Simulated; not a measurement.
**SiAsH (singlet): one geometry, many settings at a displaced geometry (v1)**

Aim: run SiAsH (singlet) at one geometry under a spread of methods and options, and see what each costs and gives.

Method: the settings change from run to run; program: unnamed code, Gaussian basis.

8 further runs of the same task are left out: 4 that didn't finish, 4 set aside as unsound or not needed.

## (1) The geometry

The geometry is a PBE0/def2-TZVP stationary point (not a proven minimum) with its atoms shifted at random (size 0.040 Å). No spin-orbit coupling is included. The filled d shell of As may be among the frozen orbitals whatever the setting's name suggests; the logs give the count.

3 atoms, charge 0, spin multiplicity 1.

Atoms are counted from 1 here; the program's logs count them from 0.

Bond lengths: Si1–As2 2.160 Å, As2–H3 1.648 Å. Angles: Si1–As2–H3 56.9°.

## (2) CCSDT on RHF/STO-3G

in.yaml reads:

```yaml
crystal:
  periodic: [false, false, false]
  atoms:
    - {symbol: Si, position_ang: [0.000143, -0.015209, 1.567674]}
    - {symbol: As, position_ang: [-0.000690, -0.012675, -0.591830]}
    - {symbol: H, position_ang: [0.047274, 1.365958, 0.309525]}
basis:
  gaussian: {orbitals: STO-3G}
magnetization: {spin_polarized: false}
correlation: {method: ccsdt, electrons: outside_noble_gas}
accuracy: high
output: {forces: true}
```

Command:

```console
$ dft run in.yaml --threads 1 --pin off --events-out ev --progress --plain --max-ram 2393MiB
```

The program printed, shortened:

```text
Functional definition: HF
  name "HF"
  cite "Fock, Z. Phys. 61, 126 (1930) doi:10.1007/BF01340294"
  parent pbe
[...]
403 factors; integrals over basis functions are off by at most 1.4e-8 eV
[...]
mean field -67902.25209538 eV, -2495.3617387055 hartree, gradient 4.9e-8 eV, S^2 0.000000; 0 other end points of the search recorded, 0 dependent functions left out; unrestricted orbitals would lower it
19 core orbitals not correlated: weight in the atoms' cores, before any rotation towards them, 0.996 or more for the frozen orbitals, at most 0.003 for the correlated occupied ones
reference -67902.25209538 eV, -2495.3617387055 hartree; 5, 5 occupied and 4, 4 virtual orbitals, 403 factors
second order -2.42977280 eV of doubles, -0.00000000 eV of singles
cycle   1  -2.57982258 eV  change   -1.5e-1 eV  update   1.3e-1
[...]
cycle  26  -3.03903780 eV  change  -4.4e-11 eV  update  5.4e-10
[...]
Total energy: -67905.29113318 eV, -2495.4734212848 hartree
Atom 0 at     0.000143    -0.015209     1.567674 Å, force    -0.005612    -0.153399    -0.746584 eV/Å
Atom 1 at    -0.000690    -0.012675    -0.591830 Å, force     0.024862     0.703738     1.348056 eV/Å
Atom 2 at     0.047274     1.365958     0.309525 Å, force    -0.019250    -0.550339    -0.601472 eV/Å
Dipole moment:    -0.000954    -0.031531     0.315149 e Å
```

Run time: 1.3 s. Hardware: 1 thread of Arm Neoverse N1, shared host.

From the report: correlation -3.0390 eV; T1 0.033; largest double amplitude 0.21.

## (3) NEVPT2(8,7)/def2-SVP

in.yaml reads:

```yaml
crystal:
  periodic: [false, false, false]
  atoms:
    - {symbol: Si, position_ang: [0.000143, -0.015209, 1.567674]}
    - {symbol: As, position_ang: [-0.000690, -0.012675, -0.591830]}
    - {symbol: H, position_ang: [0.047274, 1.365958, 0.309525]}
basis:
  gaussian: {orbitals: def2-SVP}
correlation: {method: sc_nevpt2, electrons: outside_noble_gas, active_space: {window: {electrons: 8, orbitals: 7}}}
```

Launched as before.

The program printed, shortened:

```text
Functional definition: HF
  name "HF"
  cite "Fock, Z. Phys. 61, 126 (1930) doi:10.1007/BF01340294"
  parent pbe
[...]
534 factors; integrals over basis functions are off by at most 1.2e-3 eV
[...]
mean field -68662.18250785 eV, -2523.2886662647 hartree, gradient 2.6e-6 eV, S^2 0.000000; 0 other end points of the search recorded, 0 dependent functions left out; unrestricted orbitals would lower it
reference -68662.18250785 eV, -2523.2886662647 hartree; 24, 24 occupied and 31, 31 virtual orbitals, 534 factors
state -68663.82238869 eV, -2523.3489307738 hartree
state -68663.82238869 eV, -2523.3489307738 hartree; corrected -68667.30736632 eV, -2523.4770013395 hartree
state -68663.79914212 eV, -2523.3480764783 hartree
state -68663.79914212 eV, -2523.3480764783 hartree; corrected -68667.40482784 eV, -2523.4805829843 hartree
state -68663.79914212 eV, -2523.3480764783 hartree; corrected -68667.40482784 eV, -2523.4805829843 hartree
WARN: the results are in doubt because another end's mean lies 0.023 eV lower, and its corrected mean 0.097 eV higher
Total energy: -68667.40482784 eV, -2523.4805829843 hartree
In doubt: another end's mean lies 0.023 eV lower, and its corrected mean 0.097 eV higher
```

Run time: 17 s. Hardware: 1 thread of Arm Neoverse N1, shared host.

From the report: 625 determinants; active occupations 1.99, 1.96, 1.95, 1.92, 0.09, 0.05, 0.04. The program marks this result as in doubt; its last lines say why.

## (4) CISD/cc-pVDZ

in.yaml reads:

```yaml
crystal:
  periodic: [false, false, false]
  atoms:
    - {symbol: Si, position_ang: [0.000143, -0.015209, 1.567674]}
    - {symbol: As, position_ang: [-0.000690, -0.012675, -0.591830]}
    - {symbol: H, position_ang: [0.047274, 1.365958, 0.309525]}
basis:
  gaussian: {orbitals: cc-pVDZ, point_charges: [{charge: 1.00, position_ang: [3.774, 0.301, -0.760]}]}
correlation: {active_space: {ras: {orbitals: [5, 0, 26], electrons: 10, max_holes: 2, max_particles: 2}, fixed_orbitals: true}}
output: {forces: true}
```

The command is unchanged.

The program printed, shortened:

```text
Functional definition: HF
  name "HF"
  cite "Fock, Z. Phys. 61, 126 (1930) doi:10.1007/BF01340294"
  parent pbe
[...]
558 factors; integrals over basis functions are off by at most 1.4e-3 eV
[...]
mean field -68671.85685867 eV, -2523.6441920998 hartree, gradient 2.6e-6 eV, S^2 0.000000; 0 other end points of the search recorded, 0 dependent functions left out
reference -68671.85685867 eV, -2523.6441920998 hartree; 24, 24 occupied and 26, 26 virtual orbitals, 558 factors
state -68677.16134669 eV, -2523.8391284389 hartree
[...]
Total energy: -68677.16134669 eV, -2523.8391284389 hartree
Atom 0 at     0.000143    -0.015209     1.567674 Å, force    -0.002149     0.063258     0.461820 eV/Å
Atom 1 at    -0.000690    -0.012675    -0.591830 Å, force     0.310215     0.352952    -0.316745 eV/Å
Atom 2 at     0.047274     1.365958     0.309525 Å, force    -0.045330    -0.382671    -0.146486 eV/Å
Dipole moment:    -0.260343    -0.073827     0.311918 e Å
```

It took 3 s on 1 thread of Arm Neoverse N1, shared host.

From the report: 23,661 determinants.

## (5) CCSDT/6-31G

in.yaml reads:

```yaml
crystal:
  periodic: [false, false, false]
  atoms:
    - {symbol: Si, position_ang: [0.000143, -0.015209, 1.567674]}
    - {symbol: As, position_ang: [-0.000690, -0.012675, -0.591830]}
    - {symbol: H, position_ang: [0.047274, 1.365958, 0.309525]}
basis:
  gaussian: {orbitals: 6-31G}
magnetization: {spin_polarized: true, initial_magnetization: 0}
hamiltonian: {xc: {name: r2SCAN}}
correlation: {method: ccsdt, electrons: outside_noble_gas}
scf: {lower_state_search: light}
output: {forces: true}
```

The command is unchanged.

The program printed, shortened:

```text
Functional definition: r2SCAN
  name "r2SCAN"
  cite "Furness, Kaplan, Ning, Perdew & Sun, J. Phys. Chem. Lett. 11, 8208 (2020) doi:10.1021/acs.jpclett.0c02405"
  cite "Furness, Kaplan, Ning, Perdew & Sun, J. Phys. Chem. Lett. 11, 9248 (2020) doi:10.1021/acs.jpclett.0c03077"
  parent r2scan
[...]
755 factors; integrals over basis functions are off by at most 6.5e-8 eV
[...]
mean field -68721.33241016 eV, -2525.4623850811 hartree, gradient 1.5e-6 eV, S^2 0.000000; 2 other end points of the search recorded, 0 dependent functions left out
19 core orbitals not correlated: weight in the atoms' cores, before any rotation towards them, 0.999 or more for the frozen orbitals, at most 0.000 for the correlated occupied ones
reference -68660.84282571 eV, -2523.2394338539 hartree; 5, 5 occupied and 20, 20 virtual orbitals, 755 factors
second order -3.29354421 eV of doubles, -0.20215521 eV of singles
cycle   1  -3.51715542 eV  change   -3.5e-2 eV  update   9.9e-2
[...]
cycle  15  -3.90493575 eV  change    3.7e-8 eV  update   3.0e-7
[...]
Total energy: -68664.74776145 eV, -2523.3829375957 hartree
Atom 0 at     0.000143    -0.015209     1.567674 Å, force    -0.006803    -0.226744     2.399216 eV/Å
Atom 1 at    -0.000690    -0.012675    -0.591830 Å, force    -0.003587    -0.076193    -2.246513 eV/Å
Atom 2 at     0.047274     1.365958     0.309525 Å, force     0.010390     0.302937    -0.152703 eV/Å
Dipole moment:    -0.003774    -0.110347     0.080405 e Å
```

Run time: 37 s. Hardware: 1 thread of Arm Neoverse N1, shared host; peak memory 0.34 GiB.

From the report: ⟨S²⟩ of the determinant 0.000 (pure singlet: 0.00); correlation -3.9049 eV; T1 0.016; largest double amplitude 0.16. The orbitals are Kohn-Sham ones, so correlation energy and T1 don't compare with those on Hartree-Fock orbitals.

## (6) BCCD(T) on UHF/aug-cc-pVDZ

in.yaml reads:

```yaml
crystal:
  periodic: [false, false, false]
  atoms:
    - {symbol: Si, position_ang: [0.000143, -0.015209, 1.567674]}
    - {symbol: As, position_ang: [-0.000690, -0.012675, -0.591830]}
    - {symbol: H, position_ang: [0.047274, 1.365958, 0.309525]}
basis:
  gaussian: {orbitals: aug-cc-pVDZ, fitting: {mean_field: def2-universal-jkfit}, point_charges: [{charge: -0.50, position_ang: [2.960, 0.486, -0.597]}]}
magnetization: {spin_polarized: true, initial_magnetization: 0}
correlation: {method: bccd_t, electrons: outside_noble_gas}
accuracy: high
output: {forces: true}
```

Same command.

The program printed, shortened:

```text
Functional definition: HF
  name "HF"
  cite "Fock, Z. Phys. 61, 126 (1930) doi:10.1007/BF01340294"
  parent pbe
[...]
412 factors; integrals over basis functions are off by at most 3.5e-1 eV
[...]
mean field -68671.68636411 eV, -2523.6379265401 hartree, gradient 2.3e-8 eV, S^2 0.327121; 11 other end points of the search recorded, 0 dependent functions left out
determinant -68671.68636411 eV, -2523.6379265401 hartree, with singles and doubles -68677.75171130 eV, -2523.8608239383 hartree
determinant -68669.85686154 eV, -2523.5706935607 hartree, with singles and doubles -68675.29215732 eV, -2523.7704369966 hartree
determinant -68669.10918439 eV, -2523.5432169325 hartree, with singles and doubles -68674.90064985 eV, -2523.7560493623 hartree
determinant -68668.27204997 eV, -2523.5124528098 hartree, with singles and doubles -68674.75059749 eV, -2523.7505350398 hartree
19 core orbitals not correlated: weight in the atoms' cores, before any rotation towards them, 1.000 or more for the frozen orbitals, at most 0.000 for the correlated occupied ones
reference -68671.68636411 eV, -2523.6379265401 hartree; 5, 5 occupied and 48, 48 virtual orbitals, 412 factors
second order -5.03037365 eV of doubles, -0.00000000 eV of singles
cycle   1  -6.06100288 eV  change   -1.5e-1 eV  update   4.5e-2
[...]
cycle  29  -6.07316284 eV  change   4.3e-12 eV  update  5.0e-10
perturbative correction -0.35883734 eV, -0.0131870289 hartree
[...]
Total energy: -68678.11836428 eV, -2523.8742981867 hartree
Atom 0 at     0.000143    -0.015209     1.567674 Å, force    -0.017934     0.112985     0.703125 eV/Å
Atom 1 at    -0.000690    -0.012675    -0.591830 Å, force     0.108445     0.210069    -0.668736 eV/Å
Atom 2 at     0.047274     1.365958     0.309525 Å, force     0.032544    -0.322693    -0.031747 eV/Å
Dipole moment:     0.307414    -0.041867    -0.092383 e Å
```

Wall time 47 s (1 thread of Arm Neoverse N1, shared host); peak memory 0.34 GiB.

From the report: ⟨S²⟩ of the determinant 0.327 (pure singlet: 0.00); correlation -6.4320 eV; largest double amplitude 0.06.

## (7) All runs side by side

 † marks a result that the program doubts.

```
                                             level         correlated  functions  energy (eV)   time
                               CCSDT on RHF/STO-3G  outside noble gas         28  -67905.2911  1.3 s
                            NEVPT2(8,7)/def2-SVP †  outside noble gas         55  -68667.4048   17 s
              CISD/cc-pVDZ (beside a point charge)  outside noble gas         50  -68677.1613    3 s
                  CCSDT/6-31G (on r2SCAN orbitals)  outside noble gas         44  -68664.7478   37 s
BCCD(T) on UHF/aug-cc-pVDZ (beside a point charge)  outside noble gas         72  -68678.1184   47 s
```

## (8) Outcome

```
quantity                                                     value
    runs                                                         5
quickest                                CCSDT on RHF/STO-3G, 1.3 s
 slowest  BCCD(T) on UHF/aug-cc-pVDZ (beside a point charge), 47 s
```

Total energies in different bases, with other cores or another treatment of relativity can't be set against each other. BCCD(T) on UHF/aug-cc-pVDZ (beside a point charge) took 37 times as long as CCSDT on RHF/STO-3G; the jobs differ in more than the method.
